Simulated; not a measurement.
# CdTe: response to strain, part 2 of 2

CdTe is deformed so: equal xx and yy strain of -2 %. What stress and forces result, by LAPW, PAW and all-electron datasets made for the crystal?

DFT PBE; a Materials Project cell. «Crystal datasets» are all-electron PAW datasets made for this crystal.

**4. PAW with frozen cores**

input.yaml

```yaml
crystal:
  lattice:
    - [4.5321750762, 0.0, 0.0]
    - [-2.2660875381, 3.9249787504, 0.0]
    - [0.0, 0.0, 10.499976]
  atoms:
    - { symbol: Cd, position: [0.0, 0.493627, 0.6666666667] }
    - { symbol: Cd, position: [0.506373, 0.506373, 0.0] }
    - { symbol: Cd, position: [0.493627, 0.0, 0.3333333333] }
    - { symbol: Te, position: [0.0, 0.497123, 0.1666666667] }
    - { symbol: Te, position: [0.502877, 0.502877, 0.5] }
    - { symbol: Te, position: [0.497123, 0.0, 0.8333333333] }
kpoints:
  mp_grid: { grid: [9, 9, 4] }
scf:
  occupations: { method: fermi_dirac, width: 0.03 }
hamiltonian:
  xc: pbe
  pseudopotentials: { kind: paw }
output:
  forces: true
  stress: true
  eigenvalues: true
  efg: { contact_densities: true }
```

Launch:

```console
$ dft run input.yaml --threads 2 --pin off --max-ram 6144MiB --backend cpu --events-out ev --progress --plain --runs-dir out
```

Standard output:

```text
Cd, Te: output.efg is read without spin–orbit coupling, which moves field gradients at and beside such atoms by some per cent and up to a factor of two; PAW files take it under magnetization.noncollinear and magnetization.spin_orbit
Engine: dft
Pseudopotentials: kind: paw
Pseudopotential: Cd, paw, valence charge 20, recommended cutoff 420 eV (normal)
Pseudopotential: Te, paw, valence charge 16, recommended cutoff 420 eV (normal)
Functional definition: PBE
  parameter kappa = 0.804
  parameter beta = 0.06672455060314922
  exchange = pbe_x(kappa = kappa, mu = beta*pi^2/3)
  correlation = pbe_c(beta = beta)
Crystal: 6 atoms, lattice volume = 186.781 Å³
Basis set: ecut = 420 eV, 3665 PW (Γ), exchange–correlation on 64×64×144 points (8 copies of the dense FFT grid, shifted against one another)
Bands: 65, of which v1, the nominal top of the filled ones, is band 54 counted from 1 (53 counted from 0)
Symmetry: 6 space group operations
Space group: P3121 (ITA 152), of the structure as read, at distance tolerance 5.7e-5 Å
k-points: 43 of 324 (time reversal used)
Non-local potential: Cd, projectors of the file, l = 0: 3, l = 1: 2, l = 2: 2, l = 3: 1
Non-local potential: Te, projectors of the file, l = 0: 2, l = 1: 2, l = 2: 2, l = 3: 2
PAW form: soft (Blöchl's): semilocal exchange-correlation on the pseudo side does not see the compensation charge
PAW one-centre angular grid: Cd, 590 points (default); XC on 64 Gauss nodes
PAW one-centre angular grid: Te, 590 points (default); XC on 64 Gauss nodes
Initial density: superposition of atomic densities (neutral atoms: chi_scale 0, normalization atom), corrected by the library's trained network
Initial wavefunctions: pseudopotential atomic-orbital guess
Functional: x = pbe(κ = 0.804, μ = 0.2195149727645171), c = pbe(β = 0.06672455060314922)
SCF iter   1: F=—  HF=-45705.342239 eV  |F-HF|=—  |Δ(HF+E_count)|=         —  Δρ=1.15e-3  dr2=4.51e-3  ethr=1.77e-3  ⟨swp⟩=7.4  Hψ=10879  notcnv=0  defer=32
preconditioner: auto → Resta (q_TF=auto, 2.490 Å⁻¹)  ε∞=4.2  [insulator: Δε(μ)=0.087 eV  Ē_g=11.108 eV  σ=0.030 eV  W_gap=0.62  n_scr=50 (ndim 8)  ℏωp=20.0 eV  f_vac=0.034  D(μ)=0.07/eV (n_scr^D=0)  ε∞_Penn≈4.2]
SCF iter   2: F=—  HF=-45705.342461 eV  |F-HF|=—  |Δ(HF+E_count)|=   2.22e-4  Δρ=7.31e-4  dr2=1.61e-3  ethr=4.18e-6  ⟨swp⟩=3.0  Hψ=5302  notcnv=0  defer=162
SCF iter   3: F=—  HF=-45705.342547 eV  |F-HF|=—  |Δ(HF+E_count)|=   8.61e-5  Δρ=3.28e-4  dr2=1.38e-4  ethr=1.49e-6  ⟨swp⟩=2.0  Hψ=3763  notcnv=0  defer=82
automatic band count: iteration 3 solves 63 bands in place of 65: the levels show a gap, and the empty bands left out lie too high to hold charge; the band table lists the bands solved (type scf.n_extra_bands for more)
SCF iter   4: F=—  HF=-45705.342520 eV  |F-HF|=—  |Δ(HF+E_count)|=   2.75e-5  Δρ=9.64e-5  dr2=1.71e-5  ethr=1.27e-7  ⟨swp⟩=2.0  Hψ=4421  notcnv=0  defer=82
SCF iter   5: F=—  HF=-45705.342666 eV  |F-HF|=—  |Δ(HF+E_count)|=   1.46e-4  Δρ=2.90e-5  dr2=2.28e-6  ethr=1.58e-8  ⟨swp⟩=2.0  Hψ=3778  notcnv=0  defer=82
SCF iter   6: F=—  HF=-45705.342667 eV  |F-HF|=—  |Δ(HF+E_count)|=   1.49e-6  Δρ=7.16e-6  dr2=1.20e-7  ethr=2.11e-9  ⟨swp⟩=2.0  Hψ=3763  notcnv=0  defer=82
SCF iter   7: F=-45705.342667 eV  HF=-45705.342667 eV  |F-HF|=6.05e-9  |Δ(HF+E_count)|=   7.46e-8  Δρ=3.60e-6  dr2=2.95e-8  ethr=9.26e-11  ⟨swp⟩=10.1  Hψ=10612  notcnv=0
SCF 1 converged in 7 iterations: F = -45705.342667 eV  dr2 = 2.95e-8
SCF converged after 7 iterations
Free energy (F): -45705.342667 eV
Harris-Foulkes:  -45705.342667 eV  (|F-HF|=6.05e-9)
Internal energy: -45705.342496 eV  (E = F + TS)
E sigma→0 (E₀):  -45705.342581 eV
Entropy (-TS):   -0.000172 eV (-0.029 meV/atom)
Fermi energy:    8.902905 eV
--- Per-component energies (eV) ---
  E_band       = -2245.243668
  E_kinetic    = 2055.798395
  E_local      = -14948.112583  (includes V_loc(G=0)·N_el)
  E_nonlocal   = -830.219206
  E_hartree    = 7608.134482
  E_xc         = -902.521258
  E_vxc        = -976.599625  (∫ρ·V_xc dr)
  E_paw        = -26237.939352  (= ΣΔE_a)
  E_vpaw       = -2762.387874  (= ΣTr[D̂ρ^β])
  E_aug_tail   = -0.000497  (compensation charges beyond the density's cutoff)
  E_ewald      = -12450.482476
  E_smearing   = -0.000172  (= −TS)
  E_closure    = -0.000000  (closes the sum)
  Σ components = -45705.342667   (vs F -45705.342667, Δ=0.00e0)
--- Forces (eV/Å), atoms counted from 1 ---
  atom   1  Cd    -0.00051827     0.00089767     0.00000000
  atom   2  Cd    -0.00051827    -0.00089767     0.00000000
  atom   3  Cd     0.00103654     0.00000000     0.00000000
  atom   4  Te     0.00235173    -0.00407332     0.00000000
  atom   5  Te     0.00235173     0.00407332     0.00000000
  atom   6  Te    -0.00470347    -0.00000000     0.00000000
  max |Σ_I F_I| component: 1.56e-17 eV/Å
--- Stress (GPa, compression-positive) ---
        1.584053       0.000000       0.000000
        0.000000       1.584053       0.000000
        0.000000       0.000000       1.180735
  P = ⅓ Tr σ = 1.4496 GPa (14.496 kbar)
--- PAW observables at the nuclei: V_zz in 10²¹ V/m², potentials from the cell's mean, atoms counted from 1 ---
  atom   1  Cd V_zz =    +7.343289   η = 0.4023   by run symmetry: allowed
            electrostatic potential = -7705.583884 V   contact ρ = 1035922.402612 e/Å³
  atom   2  Cd V_zz =    +7.343289   η = 0.4023   by run symmetry: allowed
            electrostatic potential = -7705.583884 V   contact ρ = 1035922.402612 e/Å³
  atom   3  Cd V_zz =    +7.343289   η = 0.4023   by run symmetry: allowed
            electrostatic potential = -7705.583884 V   contact ρ = 1035922.402625 e/Å³
  atom   4  Te V_zz =   -14.056548   η = 0.4584   by run symmetry: allowed
            electrostatic potential = -8647.738701 V   contact ρ = 1468725.035086 e/Å³
  atom   5  Te V_zz =   -14.056548   η = 0.4584   by run symmetry: allowed
            electrostatic potential = -8647.738701 V   contact ρ = 1468725.035086 e/Å³
  atom   6  Te V_zz =   -14.056548   η = 0.4584   by run symmetry: allowed
            electrostatic potential = -8647.738701 V   contact ρ = 1468725.035072 e/Å³
--- Band table (eV; the first three rows and the last of 43) ---
  k-point 0: bands = ["-93.5459", "-93.5459", "-93.5459", "-54.6192", "-54.6192", "-54.6192", "-54.6055", "-54.6055", "-54.6055", "-54.6019", "-54.6019", "-54.6017", "-27.4295", "-27.4295", "-27.4282", "-27.4212", "-27.4211", "-27.4211", "-27.3853", "-27.3853", "-27.3851", "-27.3695", "-27.3688", "-27.3688", "-27.3599", "-27.3591", "-27.3591", "-2.6866", "-2.0638", "-2.0638", "0.2692", "0.2692", "0.4166", "0.4260", "0.4260", "0.4769", "0.4950", "0.5216", "0.5216", "0.5241", "0.5388", "0.5388", "0.5909", "0.6862", "0.6862", "4.7850", "4.7850", "7.0081", "8.2682", "8.2682", "8.2965", "8.2965", "8.4417", "8.6618", "8.9534", "11.3787", "11.3787", "13.0073", "13.0073", "13.7178", "13.7178", "14.8482", "15.1161"]
  k-point 1: bands = ["-93.5459", "-93.5459", "-93.5459", "-54.6192", "-54.6192", "-54.6192", "-54.6055", "-54.6055", "-54.6055", "-54.6019", "-54.6018", "-54.6017", "-27.4298", "-27.4291", "-27.4283", "-27.4212", "-27.4212", "-27.4211", "-27.3854", "-27.3852", "-27.3851", "-27.3695", "-27.3690", "-27.3686", "-27.3599", "-27.3594", "-27.3589", "-2.6373", "-2.2906", "-1.8821", "0.2234", "0.3346", "0.4094", "0.4187", "0.4346", "0.4566", "0.4978", "0.5132", "0.5156", "0.5217", "0.5276", "0.5644", "0.5965", "0.6410", "0.7484", "4.1703", "5.6528", "7.1075", "7.7330", "7.8129", "8.2624", "8.3113", "8.4206", "8.6892", "9.7984", "11.1268", "11.4683", "12.6401", "13.5097", "13.5932", "14.2695", "14.3964", "14.8352"]
  k-point 2: bands = ["-93.5459", "-93.5459", "-93.5459", "-54.6192", "-54.6192", "-54.6192", "-54.6055", "-54.6055", "-54.6055", "-54.6020", "-54.6017", "-54.6017", "-27.4299", "-27.4286", "-27.4286", "-27.4212", "-27.4212", "-27.4211", "-27.3854", "-27.3851", "-27.3851", "-27.3693", "-27.3693", "-27.3686", "-27.3597", "-27.3597", "-27.3588", "-2.4970", "-2.4970", "-1.8118", "0.2070", "0.4018", "0.4035", "0.4035", "0.4264", "0.4264", "0.5045", "0.5045", "0.5151", "0.5151", "0.5297", "0.5735", "0.6130", "0.6130", "0.7827", "3.9414", "6.6635", "6.6635", "7.3923", "7.3923", "8.2607", "8.3667", "8.3667", "8.8502", "10.5986", "10.5986", "11.4892", "12.5145", "13.6876", "13.7959", "14.3288", "14.3288", "14.9582"]
  k-point 42: bands = ["-93.5459", "-93.5459", "-93.5459", "-54.6193", "-54.6193", "-54.6192", "-54.6056", "-54.6055", "-54.6055", "-54.6018", "-54.6018", "-54.6017", "-27.4297", "-27.4297", "-27.4285", "-27.4207", "-27.4207", "-27.4206", "-27.3848", "-27.3848", "-27.3848", "-27.3695", "-27.3691", "-27.3691", "-27.3592", "-27.3589", "-27.3589", "-1.9610", "-1.9610", "-1.9398", "0.2765", "0.4464", "0.4464", "0.4685", "0.4686", "0.4686", "0.4946", "0.5477", "0.5477", "0.5700", "0.5700", "0.5823", "0.8433", "1.0374", "1.0374", "4.0318", "5.0158", "5.0158", "6.1136", "6.1136", "6.2873", "6.2873", "7.2401", "8.1165", "11.2945", "11.2945", "11.4532", "12.6679", "13.2810", "13.2810", "14.0026", "15.0309", "15.1992"]
```

Run time: 21 s. Hardware: 2 threads of Arm Neoverse V1, shared host; peak memory 0.67 GiB.

Read from it: pressure 1.45 GPa; gap on the k mesh 0.10 eV; largest force 0.005 eV/Å; Vzz Cd1 7.34 (η = 0.40), Te4 -14.06 (η = 0.46) (10²¹ V/m²).

**5. All-electron PAW on datasets made for the crystal**

input.yaml, as its differences from that of step 4:

```diff
@@ -18,3 +18,3 @@
   xc: pbe
-  pseudopotentials: { kind: paw }
+  pseudopotentials: { kind: all_electron, datasets: crystal }
 output:
```

Launch:

```console
$ dft run input.yaml --threads 2 --pin off --max-ram 6144MiB --backend cpu --events-out ev --progress --plain --runs-dir out
```

Standard output:

```text
hamiltonian.pseudopotentials.datasets: crystal makes datasets for this crystal and solves the spheres of its atoms anew in each pass: cutoff 240.0 eV, the density's 960.0 eV; for an error of 0.50 meV an atom under PBE, 3.0 meV for the cell; an energy difference from a run of another recipe may be off by several times the error for the cell, under r2SCAN by more, where some 0.1 meV an atom stays at smaller errors; Cd in spheres of 1.376 Å, 12 of its electrons in bands, 8 on its site; Te in spheres of 1.376 Å, 6 of its electrons in bands, 10 on its site; only band paths and densities of states list, in semicore columns, the levels of the semicore shells that are solved separately: 4s of Cd, 4p of Cd, 4d of Te
Cd, Te: output.efg is read without spin–orbit coupling, which moves field gradients at and beside such atoms by some per cent and up to a factor of two; PAW files take it under magnetization.noncollinear and magnetization.spin_orbit
Engine: dft
Pseudopotentials: kind: all_electron
Pseudopotential: Cd, paw, valence charge 20, recommended cutoff 240 eV (normal), Koelling and Harmon's equation, gaussian nucleus
Pseudopotential: Te, paw, valence charge 16, recommended cutoff 240 eV (normal), Koelling and Harmon's equation, gaussian nucleus
Functional definition: PBE
  parameter kappa = 0.804
  parameter beta = 0.06672455060314922
  exchange = pbe_x(kappa = kappa, mu = beta*pi^2/3)
  correlation = pbe_c(beta = beta)
Crystal: 6 atoms, lattice volume = 186.781 Å³
Basis set: ecut = 240 eV, 1599 PW (Γ), exchange–correlation on 48×48×108 points (8 copies of the dense FFT grid, shifted against one another)
Bands: 33, of which v1, the nominal top of the filled ones, is band 27 counted from 1 (26 counted from 0)
Symmetry: 6 space group operations
Space group: P3121 (ITA 152), of the structure as read, at distance tolerance 5.7e-5 Å
k-points: 43 of 324 (time reversal used)
Non-local potential: Cd, projectors of the file, l = 0: 1, l = 1: 1, l = 2: 2
Non-local potential: Te, projectors of the file, l = 0: 1, l = 1: 1
PAW form: soft (Blöchl's): semilocal exchange-correlation on the pseudo side does not see the compensation charge
PAW one-centre angular grid: Cd, 590 points (default); XC on its mesh's 1869 points in the sphere
PAW one-centre angular grid: Te, 110 points (default); XC on its mesh's 1857 points in the sphere
Initial density: superposition of atomic densities (neutral atoms: chi_scale 0, normalization atom)
Initial wavefunctions: pseudopotential atomic-orbital guess
Functional: x = pbe(κ = 0.804, μ = 0.2195149727645171), c = pbe(β = 0.06672455060314922)
iter 1 solved again at ethr=4.40e-3 eV; its pass at ethr=1.00e-1 eV (dr2=2.38e0 eV) is discarded
SCF iter   1: F=—  HF=-1011362.280120 eV  |F-HF|=—  |Δ(HF+E_count)|=         —  Δρ=2.41e-2  dr2=2.33e0  ethr=4.40e-3  ⟨swp⟩=4.9  Hψ=7678  notcnv=0
preconditioner: auto → Resta (q_TF=auto, 2.219 Å⁻¹)  ε∞=5.6  [insulator: Δε(μ)=0.420 eV  Ē_g=9.299 eV  σ=0.030 eV  W_gap=1.00  n_scr=36 (ndim 8)  ℏωp=20.0 eV  f_vac=0.000  D(μ)=0.00/eV (n_scr^D=0)  ε∞_Penn≈5.6]
SCF iter   2: F=—  HF=-1011361.644311 eV  |F-HF|=—  |Δ(HF+E_count)|=   6.36e-1  Δρ=1.25e-2  dr2=5.01e-1  ethr=4.31e-3  ⟨swp⟩=3.0  Hψ=2921  notcnv=0
iter 3 solved again at ethr=6.26e-5 eV; its pass at ethr=9.28e-4 eV (dr2=3.38e-2 eV) is discarded
SCF iter   3: F=—  HF=-1011361.532802 eV  |F-HF|=—  |Δ(HF+E_count)|=   1.12e-1  Δρ=3.89e-3  dr2=3.28e-2  ethr=6.26e-5  ⟨swp⟩=2.3  Hψ=6587  notcnv=0  defer=5
SCF iter   4: F=—  HF=-1011361.529201 eV  |F-HF|=—  |Δ(HF+E_count)|=   3.60e-3  Δρ=1.87e-3  dr2=4.55e-3  ethr=6.07e-5  ⟨swp⟩=3.1  Hψ=3632  notcnv=0  defer=5
SCF iter   5: F=—  HF=-1011361.534679 eV  |F-HF|=—  |Δ(HF+E_count)|=   5.48e-3  Δρ=5.56e-4  dr2=4.92e-4  ethr=8.44e-6  ⟨swp⟩=3.0  Hψ=3157  notcnv=0  defer=1
SCF iter   6: F=—  HF=-1011361.534793 eV  |F-HF|=—  |Δ(HF+E_count)|=   1.14e-4  Δρ=2.48e-4  dr2=1.09e-4  ethr=9.11e-7  ⟨swp⟩=2.0  Hψ=2985  notcnv=0  defer=1
SCF iter   7: F=—  HF=-1011361.534837 eV  |F-HF|=—  |Δ(HF+E_count)|=   4.38e-5  Δρ=3.88e-5  dr2=2.21e-6  ethr=2.01e-7  ⟨swp⟩=3.0  Hψ=2924  notcnv=0
SCF iter   8: F=—  HF=-1011361.534845 eV  |F-HF|=—  |Δ(HF+E_count)|=   7.98e-6  Δρ=1.42e-5  dr2=4.28e-7  ethr=4.09e-9  ⟨swp⟩=3.1  Hψ=3621  notcnv=0  defer=1
SCF iter   9: F=-1011361.534845 eV  HF=-1011361.534845 eV  |F-HF|=1.79e-8  |Δ(HF+E_count)|=   1.54e-7  Δρ=2.23e-6  dr2=1.10e-8  ethr=7.93e-10  ⟨swp⟩=3.0  Hψ=3224  notcnv=0  defer=1
SCF 1 converged in 9 iterations: F = -1011361.534846 eV  dr2 = 1.10e-8
  Residual-converged pass: ⟨swp⟩=3.4  Hψ=3462  notcnv=0  max |occ|·‖R‖ = 6.7e-6 eV (tolerance 6.7e-6 eV)  dr2=1.11e-8  dr2_onsite=6.30e-9  max |Δocc| = 1.3e-10
SCF converged after 9 iterations
Free energy (F): -1011361.534846 eV
Harris-Foulkes:  -1011361.534846 eV  (|F-HF|=1.79e-8)
Internal energy: -1011361.534672 eV  (E = F + TS)
E sigma→0 (E₀):  -1011361.534759 eV
Entropy (-TS):   -0.000173 eV (-0.029 meV/atom)
Past the cutoff: the bands carry plane waves up to 1.75 times it, of which those up to 1.5 times it add -0.000363 eV an atom, each by itself; the spheres take 0.000422 eV an atom off the energy for waves past 1.75 times it
By the cutoff:   a pressure is off by up to 0.007 GPa (1.2 times the spheres' own share and the shells' term, over an atom's volume, and 0.004 GPa: a bound that held against runs at twice the plane waves)
Past the cutoffs: a stress includes 0.0019 GPa for waves and charges beyond them, in addition to the slope of what the spheres take
In the spheres:  the bands' charges fall short by 5.1e-6 e at most (sound up to 1e-3), those of shells solved beside the bands by 3.6e-7 e (sound up to 5e-4)
Fermi energy:    10.392913 eV
--- Per-component energies (eV) ---
  The terms above E_closure are by the made datasets' own strengths, without shells solved beside the bands.
--- Forces (eV/Å), atoms counted from 1 ---
  atom   1  Cd    -0.00050174     0.00086903    -0.00000000
  atom   2  Cd    -0.00050174    -0.00086903     0.00000000
  atom   3  Cd     0.00100347     0.00000000     0.00000000
  atom   4  Te     0.00240286    -0.00416188     0.00000000
  atom   5  Te     0.00240286     0.00416188    -0.00000000
  atom   6  Te    -0.00480573     0.00000000    -0.00000000
  max |Σ_I F_I| component: 2.78e-17 eV/Å
--- Stress (GPa, compression-positive) ---
        1.594738       0.000000       0.000000
        0.000000       1.594738      -0.000000
        0.000000       0.000000       1.195095
  P = ⅓ Tr σ = 1.4615 GPa (14.615 kbar)
  It holds what live shells' own plane waves past their cutoff add
--- PAW observables at the nuclei: V_zz in 10²¹ V/m², potentials from the cell's mean, atoms counted from 1 ---
  atom   1  Cd V_zz =    +7.410264   η = 0.4034   by run symmetry: allowed
            electrostatic potential = -7705.511727 V   contact ρ = 1035902.835677 e/Å³
  atom   2  Cd V_zz =    +7.410264   η = 0.4034   by run symmetry: allowed
            electrostatic potential = -7705.511727 V   contact ρ = 1035902.835677 e/Å³
  atom   3  Cd V_zz =    +7.410264   η = 0.4034   by run symmetry: allowed
            electrostatic potential = -7705.511727 V   contact ρ = 1035902.835682 e/Å³
  atom   4  Te V_zz =   -13.811503   η = 0.4555   by run symmetry: allowed
            electrostatic potential = -8647.724057 V   contact ρ = 1468566.252087 e/Å³
  atom   5  Te V_zz =   -13.811503   η = 0.4555   by run symmetry: allowed
            electrostatic potential = -8647.724057 V   contact ρ = 1468566.252087 e/Å³
  atom   6  Te V_zz =   -13.811503   η = 0.4555   by run symmetry: allowed
            electrostatic potential = -8647.724057 V   contact ρ = 1468566.252083 e/Å³
--- Band table (eV; the first three rows and the last of 43) ---
  k-point 0: bands = ["-1.1968", "-0.5739", "-0.5739", "1.7564", "1.7564", "1.9044", "1.9131", "1.9131", "1.9638", "1.9823", "2.0090", "2.0090", "2.0108", "2.0261", "2.0261", "2.0785", "2.1738", "2.1738", "6.2748", "6.2748", "8.4989", "9.7572", "9.7572", "9.7866", "9.7866", "9.9303", "10.1519", "10.4429", "12.8686", "12.8686"]
  k-point 1: bands = ["-1.1474", "-0.8007", "-0.3922", "1.7106", "1.8217", "1.8964", "1.9064", "1.9220", "1.9435", "1.9851", "2.0004", "2.0025", "2.0083", "2.0149", "2.0519", "2.0841", "2.1286", "2.2360", "5.6601", "7.1426", "8.5982", "9.2228", "9.3036", "9.7508", "9.7998", "9.9093", "10.1798", "11.2882", "12.6167", "12.9582"]
  k-point 2: bands = ["-1.0072", "-1.0072", "-0.3219", "1.6943", "1.8888", "1.8905", "1.8905", "1.9141", "1.9141", "1.9919", "1.9919", "2.0018", "2.0018", "2.0170", "2.0611", "2.1006", "2.1006", "2.2703", "5.4313", "8.1533", "8.1533", "8.8830", "8.8830", "9.7491", "9.8553", "9.8553", "10.3408", "12.0885", "12.0885", "12.9792"]
  k-point 42: bands = ["-0.4713", "-0.4713", "-0.4499", "1.7638", "1.9339", "1.9339", "1.9558", "1.9558", "1.9560", "1.9822", "2.0352", "2.0352", "2.0569", "2.0569", "2.0689", "2.3308", "2.5247", "2.5247", "5.5218", "6.5055", "6.5055", "7.6033", "7.6033", "7.7773", "7.7773", "8.7286", "9.6066", "12.7844", "12.7844", "12.9434"]
```

It took 32 s on 2 threads of Arm Neoverse V1, shared host; peak memory 1.2 GiB.

This run gives: pressure 1.46 GPa; gap on the k mesh 0.10 eV; largest force 0.005 eV/Å; Vzz Cd1 7.41 (η = 0.40), Te4 -13.81 (η = 0.46) (10²¹ V/m²).

**6. Stress and forces compared**

Stress (GPa, compression positive):

| method | xx | yy | zz | yz | xz | xy |
| --- | --- | --- | --- | --- | --- | --- |
| LAPW | 1.59 | 1.59 | 1.19 | 0.00 | 0.00 | 0.00 |
| PAW | 1.58 | 1.58 | 1.18 | 0.00 | 0.00 | 0.00 |
| crystal datasets | 1.59 | 1.59 | 1.20 | 0.00 | 0.00 | 0.00 |

Forces (eV/Å):

| atom | LAPW x | LAPW y | LAPW z | PAW x | PAW y | PAW z | crystal datasets x | crystal datasets y | crystal datasets z |
| --- | --- | --- | --- | --- | --- | --- | --- | --- | --- |
| Cd1 | -0.001 | 0.001 | 0.000 | -0.001 | 0.001 | 0.000 | -0.001 | 0.001 | 0.000 |
| Cd2 | -0.001 | -0.001 | 0.000 | -0.001 | -0.001 | 0.000 | -0.001 | -0.001 | 0.000 |
| Cd3 | 0.001 | 0.000 | 0.000 | 0.001 | 0.000 | 0.000 | 0.001 | 0.000 | 0.000 |
| Te4 | 0.002 | -0.004 | 0.000 | 0.002 | -0.004 | 0.000 | 0.002 | -0.004 | 0.000 |
| Te5 | 0.002 | 0.004 | 0.000 | 0.002 | 0.004 | 0.000 | 0.002 | 0.004 | 0.000 |
| Te6 | -0.005 | 0.000 | 0.000 | -0.005 | 0.000 | 0.000 | -0.005 | 0.000 | 0.000 |

```
          method  pressure (GPa)  gap on the k mesh (eV)  largest force (eV/Å)  Vzz Cd1 (10²¹ V/m²)  Vzz Te4 (10²¹ V/m²)  SCF cycles, all passes
            LAPW            1.46                    0.10                 0.005                    –                    –                       9
             PAW            1.45                    0.10                 0.005                 7.34               -14.06                       7
crystal datasets            1.46                    0.10                 0.005                 7.41               -13.81                       9
```

**7. What came out**

What follows sums up all 2 parts.

| quantity | value |
| --- | --- |
| pressure | LAPW 1.46, PAW 1.45, crystal datasets 1.46 GPa |
| largest shear or deviatoric stress (LAPW) | 0.27 GPa |

The largest part of the stress beyond the pressure is 0.27 GPa in size, in the zz component; the atoms are carried along and not relaxed. No run of the undeformed cell stands beside it, so the pressure holds what the given cell had before the change. PAW: stress within 0.01 GPa of LAPW. Crystal datasets: stress within 0.01 GPa of LAPW. Spin-orbit coupling is left out, though the cell holds Te; in elements this heavy it can shift bands and gaps by tenths of an eV.
